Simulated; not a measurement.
# BeGe: one candidate of a structure search

Aim: relax a trial structure of BeGe and see where it ends.

Program: an electronic-structure code. Level of theory: DFT PBE+D3(BJ), scalar-relativistic, plane waves, PAW. These are calculated values, not measurements.

## Step 1: The starting structure

Symmetry: P-6m2, No. 187, hexagonal system. The conventional cell has a = 3.967 Å, b = 3.967 Å, c = 3.780 Å, α = 90.00°, β = 90.00°, γ = 120.00°. Be (site symmetry -6m2) is surrounded by 3 Ge at 2.29 Å. Ge (site symmetry -6m2) has 3 Be at 2.29 Å as nearest neighbours.

Structure file:

```
Be Ge
1.0
     3.96708    0.00000    0.00000
    -1.98354    3.43559    0.00000
     0.00000    0.00000    3.78000
Be Ge
1 1
Direct
  0.66667 0.33333 0.00000
  0.00000 0.00000 0.00000
```

Recipe of the guess: sheets of the BeGe type stacked in turn (P-6m2, No. 187). Its size is a rough estimate.

## Step 2: The guess as it stands, on a coarse mesh

File input.yaml:

```yaml
crystal:
  lattice:
    - [3.96708327, 0.0, 0.0]
    - [-1.98354164, 3.43559489, 0.0]
    - [0.0, 0.0, 3.78]
  atoms:
    - { symbol: Be, position: [0.66666667, 0.33333333, 0.0] }
    - { symbol: Ge, position: [0.0, 0.0, 0.0] }
basis:
  ecutwfc: 420
kpoints:
  mp_grid: { grid: [6, 6, 4] }
hamiltonian:
  xc: pbe
  dispersion: d3bj
scf:
  occupations: { method: gaussian, width: 0.1 }
  lower_state_search: "off"
output:
  forces: true
  stress: true
  eigenvalues: true
```

The run is started by

```console
> dft run input.yaml --threads 1 --pin off --max-ram 2048MiB --backend cpu --events-out ev --progress --plain --runs-dir out
```

Log (excerpt; [...] marks lines left out):

```text
Warning: RAYON_NUM_THREADS=1 ignored (pool sized by the plan → 1); use --threads N
[...]
Pseudopotentials: kind: paw
Pseudopotential: Be, paw, valence charge 2, recommended cutoff 420 eV (normal), Be.paw
Pseudopotential: Ge, paw, valence charge 14, recommended cutoff 420 eV (normal), Ge.paw
Functional definition: PBE
[...]
Crystal: 2 atoms, lattice volume = 51.519 Å³
Basis set: ecut = 420 eV, 1021 PW (Γ), exchange–correlation on 54×54×54 points (8 copies of the dense FFT grid, shifted against one another)
Bands: 12, of which v1, the nominal top of the filled ones, is band 8 counted from 1 (7 counted from 0)
Symmetry: 12 space group operations
Space group: P-6m2 (ITA 187), of the structure as read, at distance tolerance 3.7e-5 Å
[...]
SCF converged after 7 iterations
Free energy (F): -4386.141880 eV
[...]
E sigma→0 (E₀):  -4386.134705 eV
Entropy (-TS):   -0.014350 eV (-7.175 meV/atom)
Fermi energy:    2.651187 eV
[...]
--- Forces (eV/Å), atoms counted from 1 ---
  atom   1  Be    -0.00000000    -0.00000000     0.00000000
  atom   2  Ge     0.00000000     0.00000000     0.00000000
[...]
--- Stress (GPa, compression-positive) ---
       -3.869125      -0.000000       0.000000
       -0.000000      -3.869125       0.000000
        0.000000       0.000000      -8.108581
  P = ⅓ Tr σ = -5.2823 GPa (-52.823 kbar)
--- Band table (eV; the first three rows and the last of 21) ---
  k-point 0: bands = ["-21.2075", "-21.1431", "-21.1431", "-21.0233", "-21.0233", "-6.2038", "3.7213", "3.7213", "4.0058", "6.6276", "8.2597", "8.2597"]
[...]
```

Run time: 4.3 s. Hardware: 1 thread of AMD EPYC, shared host; peak memory 0.36 GiB.

The probe gives pressure -5.3 GPa, largest force 0.00 eV/Å, gap on this mesh none (metal). A guess like this is first relaxed loosely on the coarse mesh.

## Step 3: Coarse relaxation

input.yaml, as its differences from that of step 2:

```diff
@@ -22 +22,6 @@
   eigenvalues: true
+relax:
+  adjacent_minimum: "off"
+  f_tol: 0.04
+  max_steps: 70
+  cell: { stress_tol: 0.4 }
```

The run is started by

```console
> dft run input.yaml --threads 1 --pin off --max-ram 2048MiB --backend cpu --events-out ev --progress --plain --runs-dir out
```

Log:

```text
Warning: RAYON_NUM_THREADS=1 ignored (pool sized by the plan → 1); use --threads N
Engine: dft, x86_64-unknown-linux-gnu
[... 4 set-up lines as earlier in the session ...]
  parameter kappa = 0.804
  parameter beta = 0.06672455060314922
  exchange = pbe_x(kappa = kappa, mu = beta*pi^2/3)
  correlation = pbe_c(beta = beta)
Crystal: 2 atoms, lattice volume = 51.519 Å³
Basis set: ecut = 420 eV, 1021 PW (Γ), exchange–correlation on 54×54×54 points (8 copies of the dense FFT grid, shifted against one another)
Bands: 12, of which v1, the nominal top of the filled ones, is band 8 counted from 1 (7 counted from 0)
[... 2 set-up lines as earlier in the session ...]
k-points: 21 of 144 (time reversal used)
Non-local potential: Be, projectors of the file, l = 0: 2, l = 1: 2, l = 2: 1
Non-local potential: Ge, projectors of the file, l = 0: 2, l = 1: 2, l = 2: 3, l = 3: 1
PAW form: soft (Blöchl's): semilocal exchange-correlation on the pseudo side does not see the compensation charge
PAW one-centre angular grid: Be, 110 points (default); XC on 64 Gauss nodes
PAW one-centre angular grid: Ge, 590 points (default); XC on 64 Gauss nodes
Initial density: superposition of atomic densities (neutral atoms: chi_scale 0, normalization atom), corrected by the library's trained network
Initial wavefunctions: pseudopotential atomic-orbital guess
Functional: x = pbe(κ = 0.804, μ = 0.2195149727645171), c = pbe(β = 0.06672455060314922)
SCF iter   1: F=—  HF=-4386.140704 eV  |F-HF|=—  |Δ(HF+E_count)|=         —  Δρ=2.02e-3  dr2=2.16e-3  ethr=1.77e-3  ⟨swp⟩=5.6  Hψ=1527  notcnv=0
preconditioner: auto → LDOS  [metal: Δε(μ)=0.019 eV  Ē_g=8.144 eV  σ=0.100 eV  W_gap=0.11  n_scr=8 (ndim 8)  ℏωp=12.7 eV  f_vac=0.040  D(μ)=2.80/eV (n_scr^D=20)  β→1.0]
SCF iter   2: F=—  HF=-4386.142037 eV  |F-HF|=—  |Δ(HF+E_count)|=   1.33e-3  Δρ=8.95e-4  dr2=3.14e-4  ethr=1.35e-5  ⟨swp⟩=2.1  Hψ=636  notcnv=0
SCF iter   3: F=—  HF=-4386.141995 eV  |F-HF|=—  |Δ(HF+E_count)|=   4.26e-5  Δρ=4.58e-4  dr2=9.31e-5  ethr=1.96e-6  ⟨swp⟩=2.0  Hψ=414  notcnv=0
SCF iter   4: F=—  HF=-4386.141940 eV  |F-HF|=—  |Δ(HF+E_count)|=   5.42e-5  Δρ=2.03e-4  dr2=2.96e-5  ethr=5.82e-7  ⟨swp⟩=2.2  Hψ=403  notcnv=0
SCF iter   5: F=—  HF=-4386.141881 eV  |F-HF|=—  |Δ(HF+E_count)|=   5.98e-5  Δρ=7.93e-5  dr2=3.80e-6  ethr=1.85e-7  ⟨swp⟩=3.0  Hψ=421  notcnv=0
SCF iter   6: F=—  HF=-4386.141880 eV  |F-HF|=—  |Δ(HF+E_count)|=   9.49e-7  Δρ=1.88e-5  dr2=2.77e-7  ethr=2.37e-8  ⟨swp⟩=2.0  Hψ=412  notcnv=0
SCF iter   7: F=-4386.141880 eV  HF=-4386.141880 eV  |F-HF|=1.13e-8  |Δ(HF+E_count)|=   6.58e-8  Δρ=5.17e-6  dr2=2.22e-8  ethr=6.25e-10  ⟨swp⟩=5.3  Hψ=1042  notcnv=0
SCF 1 converged in 7 iterations: F = -4386.141880 eV  dr2 = 2.22e-8
relax step   1: F+E_penalty+E_count = -4386.14187957 eV  Δ(F+E_penalty+E_count) = +0.000e0 eV  max|allowed force component| = 1.758e-16 eV/Å  Δτ_max = 0.0000 Å  P = -5.282 GPa  Ω = 51.519 Å³  (7 SCF iters, dr2 threshold 1.00e-7 eV, accepted)
Crystal: 2 atoms, lattice volume = 47.790 Å³
Basis set: ecut = 420 eV, 949 PW (Γ), exchange–correlation on 54×54×54 points (8 copies of the dense FFT grid, shifted against one another)
Initial density: handed on by an earlier stage of this run
Initial wavefunctions: those handed on with the density
iter 1 solved again at ethr=4.28e-5 eV; its pass at ethr=3.10e-3 eV (dr2=6.85e-3 eV) is discarded
SCF iter   1: F=—  HF=-4386.303780 eV  |F-HF|=—  |Δ(HF+E_count)|=         —  Δρ=2.74e-3  dr2=6.76e-3  ethr=4.28e-5  ⟨swp⟩=1.0  Hψ=1776  notcnv=0
preconditioner: auto → LDOS  [metal: Δε(μ)=0.016 eV  Ē_g=8.380 eV  σ=0.100 eV  W_gap=0.09  n_scr=8 (ndim 8)  ℏωp=13.2 eV  f_vac=0.018  D(μ)=2.56/eV (n_scr^D=20)  β→1.0]
SCF iter   2: F=—  HF=-4386.302375 eV  |F-HF|=—  |Δ(HF+E_count)|=   1.41e-3  Δρ=1.13e-3  dr2=7.37e-4  ethr=4.22e-5  ⟨swp⟩=2.0  Hψ=281  notcnv=0
SCF iter   3: F=—  HF=-4386.302562 eV  |F-HF|=—  |Δ(HF+E_count)|=   1.87e-4  Δρ=5.11e-4  dr2=1.83e-4  ethr=4.61e-6  ⟨swp⟩=3.0  Hψ=423  notcnv=0
SCF iter   4: F=—  HF=-4386.302523 eV  |F-HF|=—  |Δ(HF+E_count)|=   3.87e-5  Δρ=3.18e-4  dr2=4.58e-5  ethr=1.14e-6  ⟨swp⟩=2.0  Hψ=417  notcnv=0
SCF iter   5: F=—  HF=-4386.302482 eV  |F-HF|=—  |Δ(HF+E_count)|=   4.14e-5  Δρ=9.61e-5  dr2=5.73e-6  ethr=2.86e-7  ⟨swp⟩=2.0  Hψ=415  notcnv=0
SCF iter   6: F=—  HF=-4386.302482 eV  |F-HF|=—  |Δ(HF+E_count)|=   3.25e-7  Δρ=2.31e-5  dr2=4.65e-7  ethr=3.58e-8  ⟨swp⟩=2.0  Hψ=302  notcnv=0
SCF iter   7: F=-4386.302482 eV  HF=-4386.302482 eV  |F-HF|=9.50e-9  |Δ(HF+E_count)|=   4.01e-8  Δρ=3.22e-6  dr2=5.52e-9  ethr=1.25e-9  ⟨swp⟩=5.5  Hψ=1139  notcnv=0
SCF 2 converged in 7 iterations: F = -4386.302482 eV  dr2 = 5.52e-9
relax step   2: F+E_penalty+E_count = -4386.30248209 eV  Δ(F+E_penalty+E_count) = -1.606e-1 eV  max|allowed force component| = 4.626e-17 eV/Å  Δτ_max = 0.0000 Å  P = -4.542 GPa  Ω = 47.790 Å³  energy of the carried Pulay correction = +3.759e-4 eV  (7 SCF iters, dr2 threshold 2.00e-7 eV, accepted)
Crystal: 2 atoms, lattice volume = 44.817 Å³
Basis set: ecut = 420 eV, 887 PW (Γ), exchange–correlation on 54×54×54 points (8 copies of the dense FFT grid, shifted against one another)
iter 1 solved again at ethr=4.46e-5 eV; its pass at ethr=3.10e-3 eV (dr2=7.14e-3 eV) is discarded
SCF iter   1: F=—  HF=-4386.456137 eV  |F-HF|=—  |Δ(HF+E_count)|=         —  Δρ=2.93e-3  dr2=6.97e-3  ethr=4.46e-5  ⟨swp⟩=1.0  Hψ=1799  notcnv=0
preconditioner: auto → LDOS  [insulator: Δε(μ)=0.131 eV  Ē_g=8.582 eV  σ=0.100 eV  W_gap=0.62  n_scr=8 (ndim 8)  ℏωp=13.6 eV  f_vac=0.012  D(μ)=1.58/eV (n_scr^D=8)  ε∞_Penn≈3.5  β→1.0]
SCF iter   2: F=—  HF=-4386.454619 eV  |F-HF|=—  |Δ(HF+E_count)|=   1.52e-3  Δρ=1.04e-3  dr2=4.68e-4  ethr=4.35e-5  ⟨swp⟩=2.0  Hψ=295  notcnv=0
SCF iter   3: F=—  HF=-4386.454846 eV  |F-HF|=—  |Δ(HF+E_count)|=   2.27e-4  Δρ=4.08e-4  dr2=9.24e-5  ethr=2.93e-6  ⟨swp⟩=2.0  Hψ=417  notcnv=0
SCF iter   4: F=—  HF=-4386.454812 eV  |F-HF|=—  |Δ(HF+E_count)|=   3.42e-5  Δρ=2.66e-4  dr2=2.29e-5  ethr=5.77e-7  ⟨swp⟩=2.0  Hψ=417  notcnv=0
SCF iter   5: F=—  HF=-4386.454786 eV  |F-HF|=—  |Δ(HF+E_count)|=   2.55e-5  Δρ=3.87e-5  dr2=5.90e-7  ethr=1.43e-7  ⟨swp⟩=2.0  Hψ=416  notcnv=0
SCF iter   6: F=-4386.454786 eV  HF=-4386.454786 eV  |F-HF|=2.36e-9  |Δ(HF+E_count)|=   4.40e-7  Δρ=6.06e-6  dr2=2.29e-8  ethr=1.25e-9  ⟨swp⟩=5.4  Hψ=1194  notcnv=0
SCF 3 converged in 6 iterations: F = -4386.454786 eV  dr2 = 2.29e-8
relax step   3: F+E_penalty+E_count = -4386.45478650 eV  Δ(F+E_penalty+E_count) = -1.523e-1 eV  max|allowed force component| = 1.850e-16 eV/Å  Δτ_max = 0.0000 Å  P = -3.812 GPa  Ω = 44.817 Å³  energy of the carried Pulay correction = +6.961e-4 eV  (6 SCF iters, dr2 threshold 2.00e-7 eV, accepted)
[... from here on, the SCF cycles and remarks between the steps are left out ...]
relax step   4: F+E_penalty+E_count = -4386.59646120 eV  Δ(F+E_penalty+E_count) = -1.417e-1 eV  max|allowed force component| = 2.128e-16 eV/Å  Δτ_max = 0.0000 Å  P = -2.739 GPa  Ω = 42.229 Å³  energy of the carried Pulay correction = +9.911e-4 eV  (5 SCF iters, dr2 threshold 2.00e-7 eV, accepted)
relax step   5: F+E_penalty+E_count = -4386.73422387 eV  Δ(F+E_penalty+E_count) = -1.378e-1 eV  max|allowed force component| = 9.252e-17 eV/Å  Δτ_max = 0.0000 Å  P = -3.474 GPa  Ω = 39.950 Å³  energy of the carried Pulay correction = +1.265e-3 eV  (5 SCF iters, dr2 threshold 2.00e-7 eV, accepted)
relax step   6: F+E_penalty+E_count = -4386.89016964 eV  Δ(F+E_penalty+E_count) = -1.559e-1 eV  max|allowed force component| = 1.850e-17 eV/Å  Δτ_max = 0.0000 Å  P = -3.412 GPa  Ω = 37.605 Å³  energy of the carried Pulay correction = +1.561e-3 eV  (5 SCF iters, dr2 threshold 2.00e-7 eV, accepted)
relax step   7: F+E_penalty+E_count = -4387.06817197 eV  Δ(F+E_penalty+E_count) = -1.780e-1 eV  max|allowed force component| = 1.943e-16 eV/Å  Δτ_max = 0.0000 Å  P = -2.432 GPa  Ω = 35.278 Å³  energy of the carried Pulay correction = +1.871e-3 eV  (6 SCF iters, dr2 threshold 2.00e-7 eV, accepted)
relax step   8: F+E_penalty+E_count = -4387.22460642 eV  Δ(F+E_penalty+E_count) = -1.564e-1 eV  max|allowed force component| = 2.313e-16 eV/Å  Δτ_max = 0.0000 Å  P = -1.280 GPa  Ω = 33.195 Å³  energy of the carried Pulay correction = +2.163e-3 eV  (7 SCF iters, dr2 threshold 2.00e-7 eV, accepted)
relax step   9: F+E_penalty+E_count = -4387.12509745 eV  Δ(F+E_penalty+E_count) = +9.951e-2 eV  max|allowed force component| = 8.327e-17 eV/Å  Δτ_max = 0.0000 Å  P = +5.741 GPa  Ω = 31.023 Å³  energy of the carried Pulay correction = +2.483e-3 eV  (7 SCF iters, dr2 threshold 2.00e-7 eV, rejected (line search))
relax step  10: F+E_penalty+E_count = -4387.23291507 eV  Δ(F+E_penalty+E_count) = -8.309e-3 eV  max|allowed force component| = 4.626e-17 eV/Å  Δτ_max = 0.0000 Å  P = +0.382 GPa  Ω = 32.486 Å³  energy of the carried Pulay correction = +2.266e-3 eV  (7 SCF iters, accepted)
relax step  11: F+E_penalty+E_count = -4387.23450918 eV  Δ(F+E_penalty+E_count) = -1.594e-3 eV  max|allowed force component| = 1.480e-16 eV/Å  Δτ_max = 0.0000 Å  P = +0.022 GPa  Ω = 32.657 Å³  energy of the carried Pulay correction = +2.241e-3 eV  (4 SCF iters, dr2 threshold 2.00e-7 eV, accepted)
Basis set: ecut = 420 eV, 633 PW (Γ), exchange–correlation on 54×54×36 points (8 copies of the dense FFT grid, shifted against one another)
Initial wavefunctions: pseudopotential atomic-orbital guess (no wavefunctions were taken with the density)
iter 1 solved again at ethr=2.23e-7 eV; its pass at ethr=3.10e-3 eV (dr2=3.57e-5 eV) is discarded
SCF iter   1: F=—  HF=-4387.233595 eV  |F-HF|=—  |Δ(HF+E_count)|=         —  Δρ=1.45e-4  dr2=1.48e-6  ethr=2.23e-7  ⟨swp⟩=2.1  Hψ=2079  notcnv=0
preconditioner: auto → none  [insulator: Δε(μ)=0.429 eV  Ē_g=22.439 eV  σ=0.100 eV  W_gap=0.89  n_scr=6 (ndim 8)  ℏωp=26.0 eV  f_vac=0.008  D(μ)=0.69/eV (n_scr^D=6)  ε∞_Penn≈2.3]
SCF iter   2: F=—  HF=-4387.233545 eV  |F-HF|=—  |Δ(HF+E_count)|=   5.02e-5  Δρ=1.02e-4  dr2=1.16e-6  ethr=9.24e-9  ⟨swp⟩=2.0  Hψ=386  notcnv=0
SCF iter   3: F=—  HF=-4387.233546 eV  |F-HF|=—  |Δ(HF+E_count)|=   1.18e-6  Δρ=2.00e-5  dr2=8.48e-8  ethr=7.25e-9  ⟨swp⟩=3.0  Hψ=422  notcnv=0
SCF iter   4: F=—  HF=-4387.233546 eV  |F-HF|=—  |Δ(HF+E_count)|=   3.41e-9  Δρ=4.67e-6  dr2=6.43e-9  ethr=5.30e-10  ⟨swp⟩=2.0  Hψ=419  notcnv=0
SCF iter   5: F=-4387.233546 eV  HF=-4387.233546 eV  |F-HF|=9.55e-11  |Δ(HF+E_count)|=  1.39e-10  Δρ=1.38e-6  dr2=2.93e-10  ethr=8.00e-12  ⟨swp⟩=4.0  Hψ=733  notcnv=0
SCF 12 converged in 5 iterations: F = -4387.233546 eV  dr2 = 2.93e-10
relax step  12: F+E_penalty+E_count = -4387.23354628 eV  Δ(F+E_penalty+E_count) = +9.629e-4 eV  max|allowed force component| = 1.573e-16 eV/Å  Δτ_max = 0.0000 Å  P = +0.011 GPa  Ω = 32.657 Å³  stress off target by 2.85e-1 GPa  SCF on the basis re-selected at this cell (its energy is not comparable with the rows above)  (5 SCF iters)
basis re-selected at this cell: Δ(F+E_penalty+E_count) = +9.629e-4 eV, ΔP = -0.012 GPa vs the last step (what re-selecting the basis moved, of the pressure what is left beyond the Pulay correction that the steps carried, after the strain that the cell walked since its last selection, with what the two solves' SCF thresholds leave and, on support functions, any second-order correction that the steps lacked; it is no measure of the basis error at this ecutwfc). The dense FFT grid was sized anew with the basis: this SCF ran on 27×27×18 points, the steps before it on 27×27×27, so part of this shift can come from that change (see relax.cell in the input reference). This SCF's stress stands 2.85e-1 GPa from its target on what of the cell is left free (relax.cell.stress_tol is 4.00e-1 GPa) and its largest allowed force component is 1.57e-16 eV/Å (relax.f_tol is 4.00e-2 eV/Å): within both
SCF converged after 5 iterations
Free energy (F): -4387.233546 eV
Harris-Foulkes:  -4387.233546 eV  (|F-HF|=9.55e-11)
Internal energy: -4387.230096 eV  (E = F + TS)
E sigma→0 (E₀):  -4387.231821 eV
Entropy (-TS):   -0.003450 eV (-1.725 meV/atom)
Fermi energy:    7.217450 eV
--- Per-component energies (eV) ---
  E_band       = -155.693793
  E_kinetic    = 129.818957
  E_local      = -2608.631832  (includes V_loc(G=0)·N_el)
  E_nonlocal   = 422.708541
  E_hartree    = 1148.625203
  E_xc         = -94.415582
  E_vxc        = -84.194841  (∫ρ·V_xc dr)
  E_paw        = -2078.461564  (= ΣΔE_a)
  E_vpaw       = -312.645133  (= ΣTr[D̂ρ^β])
  E_aug_tail   = 0.000322  (compensation charges beyond the density's cutoff)
  E_ewald      = -1306.320425
  E_disp       = -0.553717  (pairwise vdW)
  E_smearing   = -0.003450  (= −TS)
  E_closure    = 0.000000  (closes the sum)
  Σ components = -4387.233546   (vs F -4387.233546, Δ=0.00e0)
--- Forces (eV/Å), atoms counted from 1 ---
  atom   1  Be     0.00000000     0.00000000     0.00000000
  atom   2  Ge    -0.00000000    -0.00000000    -0.00000000
  max |Σ_I F_I| component: 1.30e-16 eV/Å
--- Stress (GPa, compression-positive) ---
       -0.126611       0.000000       0.000000
        0.000000      -0.126611       0.000000
        0.000000       0.000000       0.285235
  P = ⅓ Tr σ = 0.0107 GPa (0.107 kbar)
--- Band table (eV; the first three rows and the last of 21) ---
  k-point 0: bands = ["-17.4368", "-17.0198", "-17.0198", "-17.0060", "-17.0060", "-4.5240", "6.1366", "6.1366", "8.7071", "10.8359", "10.8359", "15.3436"]
  k-point 1: bands = ["-17.1986", "-17.0998", "-17.0998", "-17.0072", "-17.0072", "-3.0150", "7.5611", "7.5611", "9.0704", "9.6387", "12.2541", "12.2541"]
  k-point 2: bands = ["-17.1917", "-17.1917", "-16.9946", "-16.9946", "-16.9607", "1.2048", "2.0572", "9.9634", "9.9634", "10.6194", "15.0559", "15.0559"]
  k-point 20: bands = ["-17.1959", "-17.1948", "-16.9891", "-16.9885", "-16.9560", "2.5444", "3.8294", "6.7449", "6.8753", "6.9148", "12.0389", "17.3252"]
--- Relaxed structure (11 steps of the walk, 10 accepted, 1 SCFs on fresh bases) ---
  F+E_penalty+E_count = -4387.23354628 eV   max|allowed force component| = 1.573e-16 eV/Å   (the final SCF, on the basis selected at the relaxed cell)
  cell:  # Å, volume = 32.6567 Å³
    - [3.928425954699376, 2.8586215473389615e-9, 0.0]
    - [-1.9642129798253267, 3.402116672226485, 0.0]
    - [0.0, 0.0, 2.443457092426309]
  atoms:
    - { symbol: Be, position: [0.6666666666666666, 0.3333333333333332, 0.0] }
    - { symbol: Ge, position: [1.8503717008154225e-17, -1.8503717008154222e-17, 0.0] }
```

Wall time 56 s (1 thread of AMD EPYC, shared host); peak memory 0.38 GiB.

Step by step:

| step | energy from step 1 (eV/cell) | largest force component (eV/Å) | pressure (GPa) | volume (Å³) |
| --- | --- | --- | --- | --- |
| 1 | 0.0000 | 0.0000 | -5.28 | 51.52 |
| 2 | -0.1606 | 0.0000 | -4.54 | 47.79 |
| 3 | -0.3129 | 0.0000 | -3.81 | 44.82 |
| 4 | -0.4546 | 0.0000 | -2.74 | 42.23 |
| 5 | -0.5923 | 0.0000 | -3.47 | 39.95 |
| 6 | -0.7483 | 0.0000 | -3.41 | 37.60 |
| 7 | -0.9263 | 0.0000 | -2.43 | 35.28 |
| 8 | -1.0827 | 0.0000 | -1.28 | 33.20 |
| 9 | -0.9832 | 0.0000 | 5.74 | 31.02 |
| 10 | -1.0910 | 0.0000 | 0.38 | 32.49 |
| 11 | -1.0926 | 0.0000 | 0.02 | 32.66 |
| 12 | -1.0917 | 0.0000 | 0.01 | 32.66 |

Step 1 is the start. Step 12 repeats the geometry before it on a plane-wave basis chosen anew for that cell, so its energy need not be comparable with the rows above. Step 9 was tried and not accepted.

|  | before | after | change |
| --- | --- | --- | --- |
| a (Å) | 3.967 | 3.928 | -1.0 % |
| b (Å) | 3.967 | 3.928 | -1.0 % |
| c (Å) | 3.780 | 2.443 | -35.4 % |
| volume (Å³/atom) | 25.76 | 16.33 | -36.6 % |
| shortest distance (Å) | 2.290 | 2.268 | -1.0 % |
| space group (0.01 Å) | P-6m2 | P-6m2 | same |

Forces and stress were held to the start's 12 operations: a distortion of lower symmetry was not tested.

(Continued in part 2 of 3.)
